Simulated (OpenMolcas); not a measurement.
**Os⁶⁺ among point charges: CASSCF and CASPT2 levels and susceptibility**

Aim: the splitting of the states of Os⁶⁺ in the field of 5 point charges, its lowest levels with spin-orbit coupling and its magnetic susceptibility.

The numbers are computed with OpenMolcas 26.06 (state-averaged CASSCF and CASPT2, spin-orbit coupling by RASSI with atomic mean-field integrals), except any that are marked as measured or tabulated.

**1. What is computed**

```
Species                           : Os⁶⁺ (osmium, Z = 76, 70 electrons)
Basis                             : ANO-RCC-VDZP [7s6p4d2f1g], 68 functions
Scalar Hamiltonian                : DKH2, point nucleus
Inactive shells                   : 1s 2s 2p 3s 3p 3d 4s 4p 4d 4f 5s 5p
Active space                      : 2 electrons in 5 orbitals (5d)
Some configurations of this space : 5d²
Orbitals                          : optimised for each spin and parity, averaged over all roots
```

Outer shells as boxes (Hund's rule):

5d2
```
5d [↑ ][↑ ][  ][  ][  ]
```

The ion sits among 5 point charges of -0.75 e arranged as a square pyramid (C4v), 1.81 Å from the ion, with the axial distance 1.665 Å.

The work runs as a chain of OpenMolcas steps in one folder; each step below is one input file. Labels, J, g values, rates, χT and fits are worked out afterwards by a script from the matrices that RASSI stores.

**2. GATEWAY and SEWARD: basis and integrals**

File a.inp:

```
&GATEWAY
Coord
1

Os 0.0 0.0 0.0
Basis=ANO-RCC-VDZP
Group=NoSym
NoMove
AngMom=0.0 0.0 0.0
AMFI
XField
5 Angstrom 0
1.810000 0.000000 0.000000 -0.750000
0.000000 1.810000 0.000000 -0.750000
-1.810000 0.000000 0.000000 -0.750000
0.000000 -1.810000 0.000000 -0.750000
0.000000 0.000000 1.665200 -0.750000
&SEWARD
```

On the command line:

```
$ OMP_NUM_THREADS=1 MOLCAS_MEM=1689 MOLCAS_PROJECT=a pymolcas a.inp > a.log
```

Standard output:

```text
Basis set label: OS.ANO-RCC...7S6P4D2F1G.

      Electronic valence basis set:
      ------------------
      Associated Effective Charge  76.000000 au
      Associated Actual Charge     76.000000 au
      Nuclear Model: Point charge

      Shell  nPrim  nBasis  Cartesian Spherical Contaminant
         s      24       7        X
         p      21       6        X
         d      15       4                 X
         f      11       2                 X
         g       4       1                 X
                  Relativistic Douglas-Kroll-Hess integrals:
                    - DKH order of Hamiltonian: 2
                    - DKH order of Properties : 0
                  Atomic mean-field integrals
```

**3. CASSCF: triplets, 10 roots**

File a.inp:

```
&RASSCF
FileOrb=start.orb
Symmetry=1
Spin=3
nActEl=2 0 0
Inactive=34
Ras2=5
CIRoot=10 10 1
SDav=10
CIMx=300
Iter=120 100
PrWF=0.3
OrbListing=Nothing
MaxOrb=0
>>> COPY $Project.JobIph JOB001
```

On the command line:

```
$ OMP_NUM_THREADS=1 MOLCAS_MEM=1689 MOLCAS_PROJECT=a pymolcas a.inp > a.log
```

start.orb holds the contracted functions of the basis, ordered by shell, or the orbitals of the step before.

Standard output, cut to the lines that bear on the results:

```text
[...]
      Number of active orbitals                  5
[...]
      Spin quantum number                      1.0
[...]
      Active orbitals                            5
[...]
      Number of CSFs                            10
      Number of root(s) required                10
[...]
      Convergence after  9 iterations
[...]
      Natural orbitals and occupation numbers for root  1
      sym 1:   0.071116   0.928884  -0.000000   0.928884   0.071116
      Natural orbitals and occupation numbers for root  2
      sym 1:   0.936142   0.063858   0.063858   0.936142   0.000000
      Natural orbitals and occupation numbers for root  3
      sym 1:   0.936142   0.063858   0.936142   0.063858  -0.000000
::    RASSCF root number  1 Total energy: -17236.41218427
::    RASSCF root number  2 Total energy: -17236.40568562
::    RASSCF root number  3 Total energy: -17236.40568562
[...]
::    RASSCF root number  7 Total energy: -17236.36974379
::    RASSCF root number  8 Total energy: -17236.33563997
::    RASSCF root number  9 Total energy: -17236.33563997
::    RASSCF root number 10 Total energy: -17236.31329725
```

**4. Reference wave functions, singlets, 15 roots**

File a.inp:

```
&RASSCF
FileOrb=start.orb
Symmetry=1
Spin=1
nActEl=2 0 0
Inactive=34
Ras2=5
CIRoot=15 15 1
SDav=15
CIMx=300
Iter=120 100
PrWF=0.3
OrbListing=Nothing
MaxOrb=0
>>> COPY $Project.JobIph JOB002
```

On the command line:

```
$ OMP_NUM_THREADS=1 MOLCAS_MEM=1689 MOLCAS_PROJECT=a pymolcas a.inp > a.log
```

Standard output, cut to the lines that bear on the results:

```text
[...]
      Number of active orbitals                  5
[...]
      Spin quantum number                      0.0
[...]
      Active orbitals                            5
[...]
      Number of CSFs                            15
      Number of root(s) required                15
[...]
      Convergence after  7 iterations
[...]
      Natural orbitals and occupation numbers for root  1
      sym 1:   0.226993   0.226993   0.773007   0.773007  -0.000000
      Natural orbitals and occupation numbers for root  2
      sym 1:  -0.000000   0.091352   0.908648   0.908648   0.091352
      Natural orbitals and occupation numbers for root  3
      sym 1:  -0.000000   0.799001   0.799001   0.200999   0.200999
::    RASSCF root number  1 Total energy: -17236.35323587
::    RASSCF root number  2 Total energy: -17236.34990043
::    RASSCF root number  3 Total energy: -17236.34255434
[...]
::    RASSCF root number 12 Total energy: -17236.29703399
::    RASSCF root number 13 Total energy: -17236.28519619
::    RASSCF root number 14 Total energy: -17236.28220676
::    RASSCF root number 15 Total energy: -17236.17302640
```

**5. RASSI: spin-orbit coupling between the states**

File a.inp:

```
&RASSI
NrOfJobIphs=2 10 15
1 2 3 4 5 6 7 8 9 10
1 2 3 4 5 6 7 8 9 10 11 12 13 14 15
IphNames
JOB001
JOB002
EJob
SpinOrbit
DIPRint=1.0
SOCoupling=1000.0
Subsets=2
Property=9
'ANGMOM' 1 'ANGMOM' 2 'ANGMOM' 3 'MLTPL  1' 1 'MLTPL  1' 2 'MLTPL  1' 3
'AMFI' 1 'AMFI' 2 'AMFI' 3
SOProperty=3
'ANGMOM' 1 'ANGMOM' 2 'ANGMOM' 3
```

Standard output:

```text
SPIN-FREE ENERGIES:
  (Shifted by EMIN (a.u.) =     -17236.4121842655)

 SF State       Relative EMIN(au)   Rel lowest level(eV)    D:o, cm**(-1)      L_eff

     1             0.0000000000        0.0000000000              0.0000         2.9
     2             0.0064986436        0.1768371024           1426.2874         3.0
     3             0.0064986436        0.1768371024           1426.2874         3.0
     4             0.0194705566        0.5298208371           4273.2932         3.0
     5             0.0232367091        0.6323030652           5099.8682         3.0
     6             0.0232367091        0.6323030652           5099.8682         3.0
     7             0.0424404713        1.1548640578           9314.6068         3.0
    11             0.0589483919        1.6040674602          12937.6766         2.3
    12             0.0622838345        1.6948294775          13669.7216         2.7
    13             0.0696299214        1.8947266842          15282.0013         2.2
    14             0.0696299214        1.8947266842          15282.0013         2.2
    15             0.0761760895        2.0728569952          16718.7192         2.6
     8             0.0765442963        2.0828764103          16799.5312         1.1
     9             0.0765442963        2.0828764103          16799.5312         1.1
    16             0.0929461430        2.5291933983          20399.3205         4.0
    17             0.0929461430        2.5291933983          20399.3205         4.0
    18             0.0951728632        2.5897855400          20888.0291         3.8
    19             0.0966127564        2.6289670312          21204.0491         3.8
    10             0.0988870163        2.6908527961          21703.1915         1.1
    20             0.1086728034        2.9571376277          23850.9235         3.9
    21             0.1086728034        2.9571376277          23850.9235         3.9
    22             0.1151502770        3.1333986651          25272.5646         3.5
    23             0.1269880767        3.4555216042          27870.6613         4.0
    24             0.1299775065        3.5368681320          28526.7653         3.8
    25             0.2391578671        6.5078170960          52489.0847         0.5
     Dipole printing threshold changed to   1.00000000E+00

++ Dipole transition strengths (spin-free states):
   -----------------------------------------------
     for osc. strength at least  1.00000000E+00

  ( Max oscillator strength is only    1.1604205156993276E-005 )
--
Eigenvalues of complex Hamiltonian:
   -----------------------------------
  (Shifted by EMIN (a.u.) =     -17236.4121842655)

 SO State       Relative EMIN(au)   Rel lowest level(eV)    D:o, cm**(-1)     J-value

     1            -0.0529459874        0.0000000000              0.0000         2.0
     2            -0.0484634167        0.1219769632            983.8106         1.1
     3            -0.0473451285        0.1524071348           1229.2464         1.8
     4            -0.0473451286        0.1524071347           1229.2464         1.8
     5            -0.0427146484        0.2784089179           2245.5194         1.1
     6            -0.0006325671        1.4235206870          11481.4686         3.0
     7            -0.0002539324        1.4338238614          11564.5694         2.7
     8            -0.0002539324        1.4338238612          11564.5694         2.7
     9             0.0037905889        1.5438808931          12452.2392         2.4
    10             0.0090919598        1.6881385458          13615.7556         1.7
    11             0.0090919599        1.6881385459          13615.7556         1.7
    12             0.0096656219        1.7037486843          13741.6599         2.4
    13             0.0272740478        2.1828983643          17606.2627         2.9
    14             0.0361630223        2.4247796827          19557.1671         3.6
    15             0.0361630223        2.4247796828          19557.1671         3.6
    16             0.0367481508        2.4407018407          19685.5879         2.4
    17             0.0385391041        2.4894361608          20078.6567         3.1
    18             0.0453783071        2.6755403565          21579.6883         1.5
    19             0.0485047998        2.7606165575          22265.8741         2.4
    20             0.0514219312        2.8399957473          22906.1105         1.6
    21             0.0521979062        2.8611111015          23076.4173         2.0
    22             0.0538487989        2.9060341817          23438.7464         2.1
    23             0.0538487989        2.9060341816          23438.7464         2.1
    24             0.0567113273        2.9839275463          24066.9987         2.7
    25             0.0567113273        2.9839275464          24066.9987         2.7
    26             0.0583856194        3.0294873558          24434.4634         2.6
    27             0.0626349593        3.1451177836          25367.0857         2.1
    28             0.0661488313        3.2407351123          26138.2914         1.1
    29             0.0784693414        3.5759932733          28842.3309         1.1
    30             0.0784693414        3.5759932733          28842.3309         1.1
    31             0.1017215303        4.2087175652          33945.5964         3.0
    32             0.1030198337        4.2440462004          34230.5411         2.8
    33             0.1048943154        4.2950534468          34641.9423         3.8
    34             0.1048943154        4.2950534467          34641.9423         3.8
    35             0.1056095789        4.3145167585          34798.9245         3.9
    36             0.1152685288        4.5773501731          36918.8189         2.7
    37             0.1152685288        4.5773501732          36918.8189         2.7
    38             0.1208334155        4.7287784566          38140.1704         2.0
    39             0.1275836999        4.9124630508          39621.6866         1.8
    40             0.1314783280        5.0184412797          40476.4586         2.1
    41             0.1314783280        5.0184412796          40476.4586         2.1
Weights of the five most important spin-orbit-free states for each spin-orbit state.

 SO State  Total energy (au)           Spin-free states, spin, and weights
 -------------------------------------------------------------------------------------------------------
    1        -0.052946       1 1.0  0.4358    2 1.0  0.1596    3 1.0  0.1596    6 1.0  0.0796    5 1.0  0.0796
    2        -0.048463       3 1.0  0.2658    2 1.0  0.2658    4 1.0  0.1966   12 0.0  0.0901    5 1.0  0.0766
    3        -0.047345       3 1.0  0.2812    1 1.0  0.2617    4 1.0  0.1660   14 0.0  0.0957    7 1.0  0.0847
    4        -0.047345       2 1.0  0.2812    1 1.0  0.2617    4 1.0  0.1660   13 0.0  0.0957    7 1.0  0.0847
    5        -0.042715       5 1.0  0.2657    6 1.0  0.2657   11 0.0  0.1339    3 1.0  0.1112    2 1.0  0.1112
    6        -0.000633       2 1.0  0.3762    3 1.0  0.3762    5 1.0  0.1231    6 1.0  0.1231   23 0.0  0.0011
    7        -0.000254       1 1.0  0.4913    4 1.0  0.3437    7 1.0  0.0562    5 1.0  0.0559    2 1.0  0.0372
    8        -0.000254       1 1.0  0.4913    4 1.0  0.3437    7 1.0  0.0562    6 1.0  0.0559    3 1.0  0.0372
    9         0.003791       3 1.0  0.3525    2 1.0  0.3525    7 1.0  0.1897    6 1.0  0.0372    5 1.0  0.0372
   10         0.009092       3 1.0  0.2925    6 1.0  0.2531    7 1.0  0.2094    5 1.0  0.1734    1 1.0  0.0278
   11         0.009092       2 1.0  0.2925    5 1.0  0.2531    7 1.0  0.2094    6 1.0  0.1734    1 1.0  0.0278
   12         0.009666       6 1.0  0.3487    5 1.0  0.3487    4 1.0  0.2843    3 1.0  0.0082    2 1.0  0.0082
```

These steps took 14 s in all on 1 thread, shared host.

Spin-free states:

| state | degeneracy | E (cm-1) | free-ion L (%) |
| --- | --- | --- | --- |
| triplet | 1 | 0 | F (96) |
| triplet | 2 | 1426 | F (100) |
| triplet | 1 | 4273 | F (100) |
| triplet | 2 | 5100 | F (97) |
| triplet | 1 | 9315 | F (100) |
| singlet | 1 | 12938 | D (88) |
| singlet | 1 | 13670 | D (73) |
| singlet | 2 | 15282 | D (91) |
| singlet | 1 | 16719 | D (76) |
| triplet | 2 | 16800 | P (97) |
| singlet | 2 | 20399 | G (100) |
| singlet | 1 | 20888 | G (88) |
| singlet | 1 | 21204 | G (86) |
| triplet | 1 | 21703 | P (96) |
| singlet | 2 | 23851 | G (91) |
| singlet | 1 | 25273 | G (73) |
| singlet | 1 | 27871 | G (100) |
| singlet | 1 | 28527 | G (87) |
| singlet | 1 | 52489 | S (95) |

With spin-orbit coupling:

```csv
E (cm-1),Degeneracy,2S+1,g
0.0,1,3,
983.8,1,3,
1229,2,3,0.00 0.00 1.87
2246,1,3,
11481,1,3,
11565,2,3,0.00 0.00 0.91
12452,1,3,
13616,2,3,0.00 0.00 4.92
13742,1,3,
17606,1,3,
19557,2,3,0.00 0.00 1.18
19686,1,3,
20079,1,3,
21580,1,3,
22266,1,3,
22906,1,3,
23076,1,3,
23439,2,3,0.00 0.00 1.82
24067,2,3,0.00 0.00 2.82
24434,1,3,
25367,1,1,
26138,1,3,
28842,2,3,0.00 0.00 2.87
33946,1,1,
```

Principal g values are given for doublets only; a zero marks a field direction without first-order Zeeman splitting.

Powder χT (cm³ K/mol): 0.00 at 2 K, 0.00 at 5 K, 0.00 at 10 K, 0.01 at 20 K, 0.02 at 50 K, 0.03 at 100 K, 0.05 at 150 K, 0.06 at 200 K, 0.08 at 250 K, 0.10 at 300 K.

Orbitals of the lowest block (energies include the constant potential of the surroundings):

| shell | space | energy (hartree) | mean occupation | ⟨r²⟩ (bohr²) |
| --- | --- | --- | --- | --- |
| 1s | inactive | -2725.6117 | 2.000 | 0.000402 |
| 2s | inactive | -481.8983 | 2.000 | 0.00656 |
| 2p | inactive | -421.7248 | 6.000 | 0.00546 |
| 3s | inactive | -115.9347 | 2.000 | 0.0428 |
| 3p | inactive | -97.8370 | 6.000 | 0.0435 |
| 3d | inactive | -76.6838 | 10.000 | 0.0364 |
| 4s | inactive | -27.1733 | 2.000 | 0.211 |
| 4p | inactive | -21.0981 | 6.000 | 0.239 |
| 4d | inactive | -13.2191 | 10.000 | 0.277 |
| 4f | inactive | -4.4538 | 14.000 | 0.365 |
| 5s | inactive | -5.7190 | 2.000 | 1.14 |
| 5p | inactive | -3.9705 | 6.000 | 1.44 |
| 5d | RAS2 |  | 2.000 | 2.37 |

[end of part 1 of 2]
